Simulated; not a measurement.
# BAs: response to strain, part 2 of 2

Aim: deform BAs (equal xx and yy strain of +1 %) and compute stress, forces and field gradients with LAPW, PAW and all-electron datasets made for the crystal.

DFT LDA; a database cell (COD). «Crystal datasets» are all-electron PAW datasets made for this crystal. The steps go on from the part before.

### 5 Datasets made for this crystal

Input file input.yaml:

```yaml
crystal:
  lattice:
    - [0.0, 2.412385, 2.3885]
    - [2.412385, 0.0, 2.3885]
    - [2.412385, 2.412385, 0.0]
  atoms:
    - { symbol: B, position: [0.0, 0.0, 0.0] }
    - { symbol: As, position: [0.75, 0.75, 0.75] }
kpoints:
  mp_grid: { grid: [13, 13, 13] }
scf:
  occupations: { method: fermi_dirac, width: 0.05 }
hamiltonian:
  xc: lda
  pseudopotentials: { kind: all_electron, datasets: crystal }
output:
  forces: true
  stress: true
  eigenvalues: true
  efg: { contact_densities: true }
```

Started as:

```
$ dft run input.yaml --threads 1 --pin off --max-ram 3072MiB --backend cpu --events-out ev --progress --plain --runs-dir out
```

Output:

```text
hamiltonian.pseudopotentials.datasets: crystal makes datasets for this crystal and solves the spheres of its atoms anew in each pass: cutoff 240.0 eV, the density's 1200.0 eV; for an error of 0.50 meV an atom under PBE, 1.0 meV for the cell; an energy difference from a run of another recipe may be off by several times the error for the cell, under r2SCAN by more, where some 0.1 meV an atom stays at smaller errors; B in spheres of 1.027 Å, 3 of its electrons in bands; As in spheres of 1.053 Å, 5 of its electrons in bands, 10 on its site; only band paths and densities of states list, in semicore columns, the levels of the semicore shells that are solved separately: 3d of As
Engine: dft
Pseudopotentials: kind: all_electron
Pseudopotential: B, paw, valence charge 3, recommended cutoff 240 eV (normal), Koelling and Harmon's equation, gaussian nucleus
Pseudopotential: As, paw, valence charge 15, recommended cutoff 240 eV (normal), Koelling and Harmon's equation, gaussian nucleus
Functional definition: SPW92
  exchange = slater_x
  correlation = pw_c
Crystal: 2 atoms, lattice volume = 27.800 Å³
Basis set: ecut = 240 eV, 259 PW (Γ)
Bands: 8, of which v1, the nominal top of the filled ones, is band 4 counted from 1 (3 counted from 0)
Symmetry: 8 space group operations
Space group: I-4m2 (ITA 119), of the structure as read, at distance tolerance 3.0e-5 Å
k-points: 196 of 2197 (time reversal used)
Non-local potential: B, projectors of the file, l = 0: 1, l = 1: 1
Non-local potential: As, projectors of the file, l = 0: 1, l = 1: 1
PAW form: soft (Blöchl's): semilocal exchange-correlation on the pseudo side does not see the compensation charge
PAW one-centre angular grid: B, 110 points (default); XC on its mesh's 1985 points in the sphere
PAW one-centre angular grid: As, 110 points (default); XC on its mesh's 1821 points in the sphere
Initial density: superposition of atomic densities (neutral atoms: chi_scale 0, normalization atom)
Initial wavefunctions: pseudopotential atomic-orbital guess
Functional: x = slater, c = lda
iter 1 solved again at ethr=2.44e-2 eV; its pass at ethr=1.00e-1 eV (dr2=1.95e0 eV) is discarded
SCF iter   1: F=—  HF=-62112.150938 eV  |F-HF|=—  |Δ(HF+E_count)|=         —  Δρ=7.28e-2  dr2=1.81e0  ethr=2.44e-2  ⟨swp⟩=3.0  Hψ=10142  notcnv=0
preconditioner: auto → none  [insulator: Δε(μ)=1.547 eV  Ē_g=12.282 eV  σ=0.050 eV  W_gap=1.00  n_scr=0 (ndim 8)  ℏωp=19.9 eV  f_vac=0.000  D(μ)=0.00/eV (n_scr^D=0)  ε∞_Penn≈3.6]
iter 2 solved again at ethr=1.37e-3 eV; its pass at ethr=2.26e-2 eV (dr2=1.09e-1 eV) is discarded
SCF iter   2: F=—  HF=-62111.722629 eV  |F-HF|=—  |Δ(HF+E_count)|=   4.28e-1  Δρ=2.37e-2  dr2=1.17e-1  ethr=1.37e-3  ⟨swp⟩=2.4  Hψ=6711  notcnv=0  defer=1
SCF iter   3: F=—  HF=-62111.715892 eV  |F-HF|=—  |Δ(HF+E_count)|=   6.74e-3  Δρ=9.43e-3  dr2=2.28e-2  ethr=1.37e-3  ⟨swp⟩=2.8  Hψ=3337  notcnv=0
SCF iter   4: F=—  HF=-62111.716875 eV  |F-HF|=—  |Δ(HF+E_count)|=   9.83e-4  Δρ=1.52e-3  dr2=3.10e-4  ethr=2.85e-4  ⟨swp⟩=2.3  Hψ=4172  notcnv=0
SCF iter   5: F=—  HF=-62111.718715 eV  |F-HF|=—  |Δ(HF+E_count)|=   1.84e-3  Δρ=2.24e-4  dr2=2.44e-6  ethr=3.87e-6  ⟨swp⟩=3.0  Hψ=3940  notcnv=0
SCF iter   6: F=—  HF=-62111.718744 eV  |F-HF|=—  |Δ(HF+E_count)|=   2.88e-5  Δρ=8.01e-5  dr2=4.47e-7  ethr=3.05e-8  ⟨swp⟩=3.0  Hψ=2904  notcnv=0
SCF iter   7: F=-62111.718748 eV  HF=-62111.718748 eV  |F-HF|=4.80e-9  |Δ(HF+E_count)|=   3.68e-6  Δρ=7.67e-6  dr2=5.17e-9  ethr=5.59e-9  ⟨swp⟩=3.0  Hψ=2903  notcnv=0
SCF 1 converged in 7 iterations: F = -62111.718734 eV  dr2 = 5.17e-9
  Residual-converged pass: ⟨swp⟩=3.1  Hψ=3034  notcnv=0  max |occ|·‖R‖ = 5.2e-6 eV (tolerance 5.3e-6 eV)  dr2=5.58e-9  dr2_onsite=1.01e-8  max |Δocc| = 3.7e-10
SCF converged after 7 iterations
Free energy (F): -62111.718734 eV
Harris-Foulkes:  -62111.718734 eV  (|F-HF|=4.80e-9)
Internal energy: -62111.718734 eV  (E = F + TS)
E sigma→0 (E₀):  -62111.718734 eV
Entropy (-TS):   -0.000000 eV (-0.000 meV/atom)
Past the cutoff: the bands carry plane waves up to 1.75 times it, of which those up to 1.5 times it add -0.000468 eV an atom, each by itself; the spheres take 0.000234 eV an atom off the energy for waves past 1.75 times it
By the cutoff:   a pressure is off by up to 0.008 GPa (1.2 times the spheres' own share and the shells' term, over an atom's volume, and 0.004 GPa: a bound that held against runs at twice the plane waves)
Past the cutoffs: a stress includes 0.0006 GPa for waves and charges beyond them, in addition to the slope of what the spheres take
In the spheres:  the bands' charges fall short by 1.2e-6 e at most (sound up to 1e-3), those of shells solved beside the bands by 2.4e-7 e (sound up to 5e-4)
Fermi energy:    11.671902 eV
--- Per-component energies (eV) ---
  The terms above E_closure are by the made datasets' own strengths, without shells solved beside the bands.
--- Forces (eV/Å), atoms counted from 1 ---
  atom   1  B      0.00000000     0.00000000     0.00000000
  atom   2  As    -0.00000000     0.00000000    -0.00000000
  max |Σ_I F_I| component: 1.25e-16 eV/Å
--- Stress (GPa, compression-positive) ---
       -7.088084      -0.000000      -0.000000
       -0.000000      -7.088084      -0.000000
       -0.000000      -0.000000      -5.080519
  P = ⅓ Tr σ = -6.4189 GPa (-64.189 kbar)
  It holds what live shells' own plane waves past their cutoff add
--- PAW observables at the nuclei: V_zz in 10²¹ V/m², potentials from the cell's mean, atoms counted from 1 ---
  atom   1  B  V_zz =    -0.007533   η = 0.0000   by run symmetry: allowed
            electrostatic potential = -324.363056 V   contact ρ = 475.613113 e/Å³
  atom   2  As V_zz =    -0.117951   η = 0.0000   by run symmetry: allowed
            electrostatic potential = -4512.354594 V   contact ρ = 234403.094735 e/Å³
--- Band table (eV; the first three rows and the last of 196) ---
  k-point 0: bands = ["-4.0895", "11.0893", "11.0893", "11.1833", "14.3086", "14.3722"]
  k-point 1: bands = ["-3.9944", "10.2208", "10.9037", "10.9710", "14.4404", "14.5838"]
  k-point 2: bands = ["-3.7120", "8.5090", "10.4929", "10.5675", "14.3233", "15.1143"]
  k-point 195: bands = ["-0.0159", "2.9117", "6.7193", "7.1302", "12.5030", "13.0020"]
```

Run time: 7.4 s. Hardware: 1 thread of Intel Xeon 6975P-C (Granite Rapids), shared host; peak memory 0.55 GiB.

This run gives: pressure -6.42 GPa; gap on the k mesh 1.01 eV (an odd mesh misses the zone boundary); Vzz B1 -0.01 (η = 0.00), As2 -0.12 (η = 0.00) (10²¹ V/m²).

### 6 Stress and forces compared

Stress (GPa, compression positive):

```csv
method,xx,yy,zz,yz,xz,xy
LAPW,-7.09,-7.09,-5.08,0.00,0.00,0.00
PAW,-7.09,-7.09,-5.08,0.00,0.00,0.00
crystal datasets,-7.09,-7.09,-5.08,0.00,0.00,0.00
```

```
          method  pressure (GPa)  gap on the k mesh (eV)  Vzz B1 (10²¹ V/m²)  Vzz As2 (10²¹ V/m²)  SCF cycles, all passes
            LAPW           -6.42                    1.01                   –                    –                       7
             PAW           -6.42                    1.00               -0.01                -0.12                       6
crystal datasets           -6.42                    1.01               -0.01                -0.12                       7
```

### 7 Results

What follows sums up all 2 parts.

| quantity | value |
| --- | --- |
| pressure | LAPW -6.42, PAW -6.42, crystal datasets -6.42 GPa |
| largest shear or deviatoric stress (LAPW) | 1.34 GPa |

In words: The largest part of the stress beyond the pressure is 1.34 GPa in size, in the zz component; the atoms are carried along and not relaxed. No run of the undeformed cell stands beside it, so the pressure holds what the given cell had before the change. PAW: stress within 0.01 GPa of LAPW. Crystal datasets: stress within 0.01 GPa of LAPW.
